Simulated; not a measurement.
# GeF2+ (quartet): correlated methods under varied settings

Aim: run GeF2+ (quartet) at one geometry under a spread of methods and options, and see what each costs and gives.

Method: the settings change from run to run; program: unnamed code, Gaussian basis.

28 further runs of the same task are left out: 5 for a known fault of the program, 7 that didn't finish, 16 set aside as unsound or not needed. Runs told in other sessions of the task aren't counted.

### Step 1. What is computed

The geometry is a PBE0/def2-TZVP stationary point (not a proven minimum) of the parent state, kept for this charge and spin. No spin-orbit coupling is included. The filled d shell of Ge may be among the frozen orbitals whatever the setting's name suggests.

3 atoms, charge 1, spin multiplicity 4.

Atoms are counted from 1 here; the program's logs count them from 0.

Bond lengths: Ge1–F2 1.738 Å, Ge1–F3 1.738 Å. Angles: F2–Ge1–F3 113.8°.

### Step 2. CCSDT on ROHF/STO-3G

Input file in.yaml:

```yaml
crystal:
  periodic: [false, false, false]
  atoms:
    - {symbol: Ge, position_ang: [0.000000, -0.325890, 0.000000]}
    - {symbol: F, position_ang: [0.000000, 0.623017, -1.456249]}
    - {symbol: F, position_ang: [0.000000, 0.623017, 1.456249]}
basis:
  gaussian: {orbitals: STO-3G, fitting: {mean_field: def2-universal-jkfit}}
total_charge: 1
magnetization: {spin_polarized: false, initial_magnetization: 3}
hamiltonian: {pseudopotentials: {relativity: scalar}}
correlation: {method: ccsdt, electrons: outside_noble_gas}
```

The run is started by

```console
$ dft run in.yaml --threads 1 --pin off --events-out ev --progress --plain --max-ram 2393MiB
```

The log of the run (excerpt; [...] marks lines left out):

```text
Functional definition: HF
  name "HF"
  cite "Fock, Z. Phys. 61, 126 (1930) doi:10.1007/BF01340294"
  parent pbe
[...]
420 factors; integrals over basis functions are off by at most 1.6e-2 eV
[...]
mean field -61616.95956430 eV, -2264.3814985129 hartree, gradient 2.6e-6 eV, S^2 3.750000; 24 other end points of the search recorded, 0 dependent functions left out
[...]
determinant -61616.95956430 eV, -2264.3814985129 hartree, with singles and doubles -61618.55837227 eV, -2264.4402536220 hartree
determinant -61616.93232066 eV, -2264.3804973273 hartree, with singles and doubles -61618.50564091 eV, -2264.4383157803 hartree
determinant -61616.10904253 eV, -2264.3502424143 hartree, with singles and doubles -61618.25359355 eV, -2264.4290532105 hartree
determinant -61615.63305205 eV, -2264.3327500866 hartree, with singles and doubles -61618.33184158 eV, -2264.4319287728 hartree
determinant -61615.56866508 eV, -2264.3303839092 hartree, with singles and doubles -61616.41177300 eV, -2264.3613675537 hartree
determinant -61615.53193923 eV, -2264.3290342593 hartree, with singles and doubles -61618.79398253 eV, -2264.4489121393 hartree
determinant -61614.34276620 eV, -2264.2853329564 hartree, with singles and doubles -61617.94438411 eV, -2264.4176899731 hartree
determinant -61614.04385089 eV, -2264.2743480213 hartree, with singles and doubles -61617.72942915 eV, -2264.4097905243 hartree
determinant -61612.31682586 eV, -2264.2108810220 hartree, with singles and doubles -61614.50450261 eV, -2264.2912766599 hartree
determinant -61610.34156786 eV, -2264.1382916295 hartree, with singles and doubles -61614.37013602 eV, -2264.2863387786 hartree
determinant -61616.95956430 eV, -2264.3814985129 hartree, with singles and doubles -61618.58832957 eV, -2264.4413545324 hartree
determinant -61616.93232066 eV, -2264.3804973273 hartree, with singles and doubles -61618.52926266 eV, -2264.4391838635 hartree
determinant -61616.10904253 eV, -2264.3502424143 hartree, with singles and doubles -61618.40272593 eV, -2264.4345337245 hartree
determinant -61615.63305205 eV, -2264.3327500866 hartree, with singles and doubles -61618.50246080 eV, -2264.4381989134 hartree
determinant -61615.53193923 eV, -2264.3290342593 hartree, with singles and doubles -61618.69228753 eV, -2264.4451749171 hartree
[...]
16 core orbitals not correlated, not the lowest: weight in the atoms' cores, before any rotation towards them, 0.512 or more for the frozen orbitals, at most 0.488 for the correlated occupied ones
reference -61615.53193923 eV, -2264.3290342593 hartree; 10, 7 occupied and 2, 5 virtual orbitals, 420 factors
second order -2.10715825 eV of doubles, -0.02295831 eV of singles
cycle   1  -1.73769511 eV  change   -6.2e-1 eV  update   7.8e-2
[...]
cycle  31  -3.49019331 eV  change    2.8e-7 eV  update   1.8e-7
WARN: these amplitudes may be one of several solutions (largest doubles amplitude 0.24, level shift 17.71 eV)
Total energy: -61619.02213254 eV, -2264.4572964977 hartree
Relativity: scalar
```

It took 9.5 s on 1 thread of Arm Neoverse V2, shared host.

From the report: correlation -3.4902 eV; T1 0.041; largest double amplitude 0.24. The report flags that the cluster equations may have other roots.

### Step 3. MP2 on UHF/6-31G

Input file in.yaml:

```yaml
crystal:
  periodic: [false, false, false]
  atoms:
    - {symbol: Ge, position_ang: [0.000000, -0.325890, 0.000000]}
    - {symbol: F, position_ang: [0.000000, 0.623017, -1.456249]}
    - {symbol: F, position_ang: [0.000000, 0.623017, 1.456249]}
basis:
  gaussian: {orbitals: 6-31G}
total_charge: 1
magnetization: {spin_polarized: true, initial_magnetization: 3}
correlation: {method: mp2, electrons: outside_noble_gas}
```

The command is unchanged.

The log of the run (excerpt; [...] marks lines left out):

```text
Functional definition: HF
  name "HF"
  cite "Fock, Z. Phys. 61, 126 (1930) doi:10.1007/BF01340294"
  parent pbe
[...]
410 factors; integrals over basis functions are off by at most 5.9e-4 eV
[...]
mean field -61861.02693821 eV, -2273.3508090691 hartree, gradient 4.1e-6 eV, S^2 3.762629; 14 other end points of the search recorded, 0 dependent functions left out
16 core orbitals not correlated, not the lowest: weight in the atoms' cores, before any rotation towards them, 0.758 or more for the frozen orbitals, at most 0.256 for the correlated occupied ones
reference -61861.02693821 eV, -2273.3508090691 hartree; 10, 7 occupied and 21, 24 virtual orbitals, 410 factors
second order -6.30495188 eV of doubles, -0.00000000 eV of singles
Total energy: -61867.33189009 eV, -2273.5825117770 hartree
```

Wall time 4.1 s (1 thread of Arm Neoverse V2, shared host).

From the report: ⟨S²⟩ of the determinant 3.763 (pure quartet: 3.75).

### Step 4. CCSD on UHF/STO-3G

Edit in.yaml of step 3 so:

```diff
@@ -7,5 +7,5 @@
 basis:
-  gaussian: {orbitals: 6-31G}
+  gaussian: {orbitals: STO-3G}
 total_charge: 1
 magnetization: {spin_polarized: true, initial_magnetization: 3}
-correlation: {method: mp2, electrons: outside_noble_gas}
+correlation: {method: ccsd, electrons: outside_noble_gas}
```

Launched as before.

The log of the run (excerpt; [...] marks lines left out):

```text
Functional definition: HF
  name "HF"
  cite "Fock, Z. Phys. 61, 126 (1930) doi:10.1007/BF01340294"
  parent pbe
[...]
326 factors; integrals over basis functions are off by at most 2.8e-5 eV
[...]
mean field -61156.22747789 eV, -2247.4499066325 hartree, gradient 8.9e-7 eV, S^2 3.772447; 18 other end points of the search recorded, 0 dependent functions left out
determinant -61156.22747789 eV, -2247.4499066325 hartree, with singles and doubles -61157.72307865 eV, -2247.5048689466 hartree
determinant -61155.53714308 eV, -2247.4245372963 hartree, with singles and doubles -61157.60644927 eV, -2247.5005828961 hartree
determinant -61154.85018037 eV, -2247.3992918824 hartree, with singles and doubles -61156.60786364 eV, -2247.4638855511 hartree
determinant -61154.79051286 eV, -2247.3970991418 hartree, with singles and doubles -61157.96322857 eV, -2247.5136942936 hartree
[...]
determinant -61156.22747789 eV, -2247.4499066325 hartree, with singles and doubles -61157.75475972 eV, -2247.5060332048 hartree
determinant -61155.53714308 eV, -2247.4245372963 hartree, with singles and doubles -61157.70822569 eV, -2247.5043231107 hartree
determinant -61154.79051286 eV, -2247.3970991418 hartree, with singles and doubles -61157.86811850 eV, -2247.5101990628 hartree
[...]
16 core orbitals not correlated, not the lowest: weight in the atoms' cores, before any rotation towards them, 0.634 or more for the frozen orbitals, at most 0.366 for the correlated occupied ones
reference -61154.79051310 eV, -2247.3970991507 hartree; 10, 7 occupied and 2, 5 virtual orbitals, 326 factors
second order -2.03457738 eV of doubles, -0.00000000 eV of singles
cycle   1  -1.67143037 eV  change   -6.0e-1 eV  update   7.6e-2
[...]
cycle  21  -3.07760516 eV  change   -2.0e-6 eV  update   2.6e-6
WARN: these amplitudes may be one of several solutions (largest doubles amplitude 0.17, level shift 17.60 eV)
Total energy: -61157.86811826 eV, -2247.5101990542 hartree
```

Run time: 3.1 s. Hardware: 1 thread of Arm Neoverse V2, shared host.

From the report: ⟨S²⟩ of the determinant 3.755 (pure quartet: 3.75); correlation -3.0776 eV; T1 0.037; largest double amplitude 0.17. The report flags that the cluster equations may have other roots.

### Step 5. CCSD(T) on ROHF/cc-pVDZ

Input file in.yaml:

```yaml
crystal:
  periodic: [false, false, false]
  atoms:
    - {symbol: Ge, position_ang: [0.000000, -0.325890, 0.000000]}
    - {symbol: F, position_ang: [0.000000, 0.623017, -1.456249]}
    - {symbol: F, position_ang: [0.000000, 0.623017, 1.456249]}
basis:
  gaussian: {orbitals: cc-pVDZ}
total_charge: 1
magnetization: {spin_polarized: false, initial_magnetization: 3}
correlation: {method: ccsd_t, electrons: outside_noble_gas, diis_vectors: 12}
output: {forces: true}
```

Launched as before.

The log of the run (excerpt; [...] marks lines left out):

```text
Functional definition: HF
  name "HF"
  cite "Fock, Z. Phys. 61, 126 (1930) doi:10.1007/BF01340294"
  parent pbe
[...]
589 factors; integrals over basis functions are off by at most 5.7e-4 eV
[...]
mean field -61870.35457445 eV, -2273.6935933785 hartree, gradient 1.5e-6 eV, S^2 3.750000; 24 other end points of the search recorded, 0 dependent functions left out
[...]
determinant -61870.35457445 eV, -2273.6935933785 hartree, with singles and doubles -61881.12786839 eV, -2274.0895046283 hartree
determinant -61870.27684885 eV, -2273.6907370154 hartree, with singles and doubles -61881.06195799 eV, -2274.0870824659 hartree
determinant -61868.80602010 eV, -2273.6366850558 hartree, with singles and doubles -61880.00059224 eV, -2274.0480779940 hartree
determinant -61868.74304087 eV, -2273.6343706119 hartree, with singles and doubles -61880.89322575 eV, -2274.0808816706 hartree
[...]
16 core orbitals not correlated: weight in the atoms' cores, before any rotation towards them, 0.802 or more for the frozen orbitals, at most 0.206 for the correlated occupied ones
reference -61868.47082089 eV, -2273.6243667118 hartree; 10, 7 occupied and 29, 32 virtual orbitals, 589 factors
second order -12.30795950 eV of doubles, -0.26466223 eV of singles
cycle   1  -11.29142179 eV  change    -2.0e0 eV  update   7.6e-2
[...]
cycle  20  -12.52050089 eV  change    3.2e-7 eV  update   2.4e-7
perturbative correction -0.42622184 eV, -0.0156633636 hartree
WARN: these amplitudes may be one of several solutions (largest doubles amplitude 0.11, level shift 18.77 eV)
[...]
Total energy: -61881.41754362 eV, -2274.1001499966 hartree
Atom 0 at     0.000000    -0.325890     0.000000 Å, force    -0.000000    -4.508632     0.000000 eV/Å
Atom 1 at     0.000000     0.623017    -1.456249 Å, force     0.000000     2.254316    -2.888545 eV/Å
Atom 2 at     0.000000     0.623017     1.456249 Å, force    -0.000000     2.254316     2.888545 eV/Å
Dipole moment:    -0.000000    -0.196198    -0.000000 e Å
```

Wall time 39 s (1 thread of Arm Neoverse V2, shared host).

From the report: correlation -12.9467 eV; T1 0.028; largest double amplitude 0.11. The report flags that the cluster equations may have other roots.

### Step 6. BCCD on UHF/cc-pVDZ

Edit in.yaml of step 5 so:

```diff
@@ -9,4 +9,4 @@
 total_charge: 1
-magnetization: {spin_polarized: false, initial_magnetization: 3}
-correlation: {method: ccsd_t, electrons: outside_noble_gas, diis_vectors: 12}
+magnetization: {spin_polarized: true, initial_magnetization: 3}
+correlation: {method: bccd, electrons: outside_noble_gas}
 output: {forces: true}
```

Launched as before.

The log of the run (excerpt; [...] marks lines left out):

```text
Functional definition: HF
  name "HF"
  cite "Fock, Z. Phys. 61, 126 (1930) doi:10.1007/BF01340294"
  parent pbe
[...]
589 factors; integrals over basis functions are off by at most 5.7e-4 eV
[...]
mean field -61870.54549970 eV, -2273.7006097518 hartree, gradient 2.5e-6 eV, S^2 3.763612; 20 other end points of the search recorded, 0 dependent functions left out
determinant -61870.54549970 eV, -2273.7006097518 hartree, with singles and doubles -61881.14879547 eV, -2274.0902736842 hartree
determinant -61870.46734727 eV, -2273.6977377031 hartree, with singles and doubles -61881.08425751 eV, -2274.0879019580 hartree
determinant -61869.65015322 eV, -2273.6677063758 hartree, with singles and doubles -61880.96863315 eV, -2274.0836528411 hartree
determinant -61868.93435625 eV, -2273.6414013222 hartree, with singles and doubles -61880.27647792 eV, -2274.0582166056 hartree
[...]
16 core orbitals not correlated: weight in the atoms' cores, before any rotation towards them, 0.539 or more for the frozen orbitals, at most 0.485 for the correlated occupied ones
reference -61869.65015322 eV, -2273.6677063758 hartree; 10, 7 occupied and 29, 32 virtual orbitals, 589 factors
second order -10.41109606 eV of doubles, -0.00000000 eV of singles
cycle   1  -11.37505798 eV  change    2.8e-2 eV  update   4.4e-2
[...]
cycle  20  -11.34308432 eV  change    7.0e-7 eV  update   7.1e-7
WARN: the results are in doubt because among natural orbitals full CI differs from the method by -0.151 eV
[...]
Total energy: -61880.99323754 eV, -2274.0845570359 hartree
Atom 0 at     0.000000    -0.325890     0.000000 Å, force    -0.000000    -4.683707    -0.000002 eV/Å
Atom 1 at     0.000000     0.623017    -1.456249 Å, force    -0.000000     2.341853    -2.348989 eV/Å
Atom 2 at     0.000000     0.623017     1.456249 Å, force     0.000000     2.341854     2.348990 eV/Å
Dipole moment:    -0.000000    -0.261496     0.000000 e Å
In doubt: among natural orbitals full CI differs from the method by -0.151 eV
```

Wall time 38 s (1 thread of Arm Neoverse V2, shared host); peak memory 0.25 GiB.

From the report: ⟨S²⟩ of the determinant 3.867 (pure quartet: 3.75); correlation -11.3431 eV; largest double amplitude 0.10. Mind the lines of doubt at the end of the log.

[end of part 1 of 2]
